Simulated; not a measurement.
# InH3+ (doublet): one geometry, many settings at distance In1–H3 = 1.815 Å

Aim: run InH3+ (doublet) at one geometry under a spread of methods and options, and see what each costs and gives.

Program: an electronic-structure code, Gaussian basis. Level of theory: the settings change from run to run. These are calculated values, not measurements.

39 further runs of the same task are left out: 21 for a known fault of the program, 15 that didn't finish, 3 set aside as unsound or not needed.

### 1 The system

The geometry derives from a PBE0/def2-TZVP stationary point (not a proven minimum). One bond is set to the value named and the two fragments are kept rigid. No spin-orbit coupling is included. Elements past krypton take def2 core potentials.

4 atoms, charge 1, spin multiplicity 2.

Atoms are counted from 1 here; the program's logs count them from 0.

Bond lengths: In1–H3 1.815 Å, In1–H4 1.668 Å. Angles: H3–In1–H4 174.7°.

Coordinates:

```
In    0.0000   -0.0187    0.0018
H     0.0000    2.3331   -0.0672
H     0.0000   -0.1552   -1.8081
H     0.0000   -0.0482    1.6699
```

### 2 CASSCF(1,5)/def2-SVP

File in.yaml:

```yaml
crystal:
  periodic: [false, false, false]
  atoms:
    - {symbol: In, position_ang: [0.000000, -0.018696, 0.001802]}
    - {symbol: H, position_ang: [0.000000, 2.333143, -0.067186]}
    - {symbol: H, position_ang: [0.000000, -0.155214, -1.808056]}
    - {symbol: H, position_ang: [0.000000, -0.048242, 1.669924]}
basis:
  gaussian: {orbitals: def2-SVP}
total_charge: 1
magnetization: {spin_polarized: false, initial_magnetization: 1}
correlation: {active_space: {window: {electrons: 1, orbitals: 5}}}
```

Launch:

```bash
$ dft run in.yaml --threads 1 --pin off --events-out ev --progress --plain --max-ram 2393MiB
```

What it wrote:

```text
Functional definition: HF
  name "HF"
  cite "Fock, Z. Phys. 61, 126 (1930) doi:10.1007/BF01340294"
  parent pbe
  exchange = exact_x
  correlation = 0
492 factors; integrals over basis functions are off by at most 6.8e-4 eV
mean field evaluation 1: about -5185.1104 eV, gradient 8.0e0 eV
mean field evaluation 2: about -5185.1258 eV, gradient 8.0e0 eV
mean field evaluation 4: about -5186.0470 eV, gradient 4.9e-1 eV
mean field evaluation 8: about -5186.0486 eV, gradient 2.6e-2 eV
mean field -5186.04861886 eV, -190.5837715132 hartree, gradient 1.4e-6 eV, S^2 0.750000; 0 other end points of the search recorded, 0 dependent functions left out
reference -5186.04861886 eV, -190.5837715132 hartree; 12, 11 occupied and 29, 30 virtual orbitals, 492 factors
state -5186.04861886 eV, -190.5837715132 hartree
Total energy: -5186.04861886 eV, -190.5837715132 hartree
```

It took 0.6 s on 1 thread of Intel Xeon 6975P-C, shared host.

From the report: 5 determinants; active occupations 1.00, 0.00, 0.00, 0.00, 0.00. With so small a space the active step adds no correlation: the energy is the mean field's.

### 3 CCSD(T)/def2-SVPD

in.yaml: that of step 2 with these lines changed.

```diff
@@ -8,5 +8,6 @@
 basis:
-  gaussian: {orbitals: def2-SVP}
+  gaussian: {orbitals: def2-SVPD}
 total_charge: 1
 magnetization: {spin_polarized: false, initial_magnetization: 1}
-correlation: {active_space: {window: {electrons: 1, orbitals: 5}}}
+hamiltonian: {xc: {name: r2SCAN}}
+correlation: {method: ccsd_t, electrons: outside_noble_gas}
```

Launched as before.

What it wrote:

```text
Functional definition: r2SCAN
  name "r2SCAN"
  cite "Furness, Kaplan, Ning, Perdew & Sun, J. Phys. Chem. Lett. 11, 8208 (2020) doi:10.1021/acs.jpclett.0c02405"
  cite "Furness, Kaplan, Ning, Perdew & Sun, J. Phys. Chem. Lett. 11, 9248 (2020) doi:10.1021/acs.jpclett.0c03077"
  parent r2scan
  parameter k0 = 0.174
  parameter k1 = 0.065
  parameter a1 = 4.9479
  exchange = r2scan_x(k0 = k0, k1 = k1, a1 = a1)
  correlation = r2scan_c
663 factors; integrals over basis functions are off by at most 3.5e-4 eV
mean field evaluation 1: about -5212.7509 eV, gradient 1.1e1 eV
mean field evaluation 2: about -5212.7510 eV, gradient 1.1e1 eV
mean field evaluation 4: about -5213.4679 eV, gradient 1.6e0 eV
mean field evaluation 8: about -5213.4767 eV, gradient 2.7e-1 eV
mean field evaluation 16: about -5213.4773 eV, gradient 6.4e-5 eV
mean field -5213.47730324 eV, -191.5917570721 hartree, gradient 2.7e-6 eV, S^2 0.750000; 0 other end points of the search recorded, 0 dependent functions left out
mean field evaluation 32: about -5186.0902 eV, gradient 2.0e-4 eV
9 core orbitals not correlated: weight in the atoms' cores, before any rotation towards them, 0.992 or more for the frozen orbitals, at most 0.004 for the correlated occupied ones
reference -5185.58053811 eV, -190.5665698627 hartree; 3, 2 occupied and 44, 45 virtual orbitals, 663 factors
second order -1.49278317 eV of doubles, -0.26207389 eV of singles
cycle   1  -2.06278596 eV  change   -3.1e-1 eV  update   5.0e-2
cycle   2  -2.20227910 eV  change   -1.4e-1 eV  update   1.8e-2
cycle   3  -2.20845504 eV  change   -6.2e-3 eV  update   4.3e-3
cycle   4  -2.21034905 eV  change   -1.9e-3 eV  update   1.9e-3
cycle   5  -2.21038727 eV  change   -3.8e-5 eV  update   7.8e-4
cycle   6  -2.21033113 eV  change    5.6e-5 eV  update   2.8e-4
cycle   7  -2.21041928 eV  change   -8.8e-5 eV  update   1.2e-4
cycle   8  -2.21042751 eV  change   -8.2e-6 eV  update   6.0e-5
cycle   9  -2.21041629 eV  change    1.1e-5 eV  update   2.1e-5
cycle  10  -2.21042043 eV  change   -4.1e-6 eV  update   1.0e-5
cycle  11  -2.21042161 eV  change   -1.2e-6 eV  update   6.1e-6
perturbative correction -0.02611702 eV, -0.0009597828 hartree
Total energy: -5187.81707674 eV, -190.6487611413 hartree
```

It took 2.8 s on 1 thread of Intel Xeon 6975P-C, shared host.

From the report: correlation -2.2365 eV; T1 0.040; largest double amplitude 0.07. The orbitals are Kohn-Sham ones, so correlation energy and T1 don't compare with those on Hartree-Fock orbitals.

### 4 CASSCF(5,8)/def2-SVP

in.yaml: that of step 3 with these lines changed.

```diff
@@ -8,6 +8,7 @@
 basis:
-  gaussian: {orbitals: def2-SVPD}
+  gaussian: {orbitals: def2-SVP}
 total_charge: 1
 magnetization: {spin_polarized: false, initial_magnetization: 1}
-hamiltonian: {xc: {name: r2SCAN}}
-correlation: {method: ccsd_t, electrons: outside_noble_gas}
+correlation: {active_space: {window: {electrons: 5, orbitals: 8}}}
+scf: {lower_state_search: off}
+output: {forces: true}
```

The command is unchanged.

What it wrote:

```text
Functional definition: HF
  name "HF"
  cite "Fock, Z. Phys. 61, 126 (1930) doi:10.1007/BF01340294"
  parent pbe
  exchange = exact_x
  correlation = 0
these checks for a lower state are left out or cut short: stability, starts, cluster_reference, orbital_swaps, neighbouring_geometries, increment
492 factors; integrals over basis functions are off by at most 6.8e-4 eV
mean field evaluation 1: about -5185.1104 eV, gradient 8.0e0 eV
mean field evaluation 2: about -5185.1258 eV, gradient 8.0e0 eV
mean field evaluation 4: about -5186.0470 eV, gradient 4.9e-1 eV
mean field evaluation 8: about -5186.0486 eV, gradient 2.6e-2 eV
mean field -5186.04861886 eV, -190.5837715132 hartree, gradient 1.4e-6 eV, S^2 0.750000; 0 other end points of the search recorded, 0 dependent functions left out
reference -5186.04861886 eV, -190.5837715132 hartree; 12, 11 occupied and 29, 30 virtual orbitals, 492 factors
state -5187.38078190 eV, -190.6327276019 hartree
the calculation of the forces begins
Total energy: -5187.38078190 eV, -190.6327276019 hartree
Atom 0 at     0.000000    -0.018696     0.001802 Å, force    -0.000000    -0.310842    -1.617198 eV/Å
Atom 1 at     0.000000     2.333143    -0.067186 Å, force    -0.000000     0.252453    -0.014356 eV/Å
Atom 2 at     0.000000    -0.155214    -1.808056 Å, force     0.000000     0.082454     1.166869 eV/Å
Atom 3 at     0.000000    -0.048242     1.669924 Å, force     0.000000    -0.024066     0.464686 eV/Å
Dipole moment:    -0.000000     0.146669     0.007233 e Å
Checks for a lower state left out: stability, starts, cluster_reference, orbital_swaps, neighbouring_geometries, increment
```

Wall time 1.7 s (1 thread of Intel Xeon 6975P-C, shared host).

From the report: 1,568 determinants; active occupations 1.97, 1.94, 1.00, 0.06, 0.02, 0.01, 0.01, 0.01.

### 5 CASSCF(5,8)/def2-SVP

in.yaml: that of step 4 with these lines changed.

```diff
@@ -12,3 +12 @@
 correlation: {active_space: {window: {electrons: 5, orbitals: 8}}}
-scf: {lower_state_search: off}
-output: {forces: true}
```

The command is unchanged.

What it wrote:

```text
Functional definition: HF
  name "HF"
  cite "Fock, Z. Phys. 61, 126 (1930) doi:10.1007/BF01340294"
  parent pbe
  exchange = exact_x
  correlation = 0
492 factors; integrals over basis functions are off by at most 6.8e-4 eV
mean field evaluation 1: about -5185.1104 eV, gradient 8.0e0 eV
mean field evaluation 2: about -5185.1258 eV, gradient 8.0e0 eV
mean field evaluation 4: about -5186.0470 eV, gradient 4.9e-1 eV
mean field evaluation 8: about -5186.0486 eV, gradient 2.6e-2 eV
mean field -5186.04861886 eV, -190.5837715132 hartree, gradient 1.4e-6 eV, S^2 0.750000; 0 other end points of the search recorded, 0 dependent functions left out
reference -5186.04861886 eV, -190.5837715132 hartree; 12, 11 occupied and 29, 30 virtual orbitals, 492 factors
state -5187.38078190 eV, -190.6327276019 hartree
Total energy: -5187.38078190 eV, -190.6327276019 hartree
```

Wall time 3.4 s (1 thread of Intel Xeon 6975P-C, shared host).

From the report: 1,568 determinants; active occupations 1.97, 1.94, 1.00, 0.06, 0.02, 0.01, 0.01, 0.01.

### 6 All runs side by side

Where basis and cores are those of an earlier FCI/def2-SVP run (-5187.8650 eV), and the state is the same kind, the miss against it is given.

| level | correlated | functions | energy (eV) | from FCI (meV) | time |
| --- | --- | --- | --- | --- | --- |
| CASSCF(1,5)/def2-SVP |  | 41 | -5186.0486 | 1816.4 | 0.6 s |
| CCSD(T)/def2-SVPD (on r2SCAN orbitals) | outside noble gas | 56 | -5187.8171 |  | 2.8 s |
| CASSCF(5,8)/def2-SVP |  | 41 | -5187.3808 | 484.2 | 1.7 s |
| CASSCF(5,8)/def2-SVP |  | 41 | -5187.3808 | 484.2 | 3.4 s |

### 7 Outcome

```
quantity                        value
    runs                            4
quickest  CASSCF(1,5)/def2-SVP, 0.6 s
 slowest  CASSCF(5,8)/def2-SVP, 3.4 s
```

Total energies in different bases, with other cores or another treatment of relativity can't be set against each other. Hartree-Fock, CASSCF and CASCI lack dynamic correlation by design.
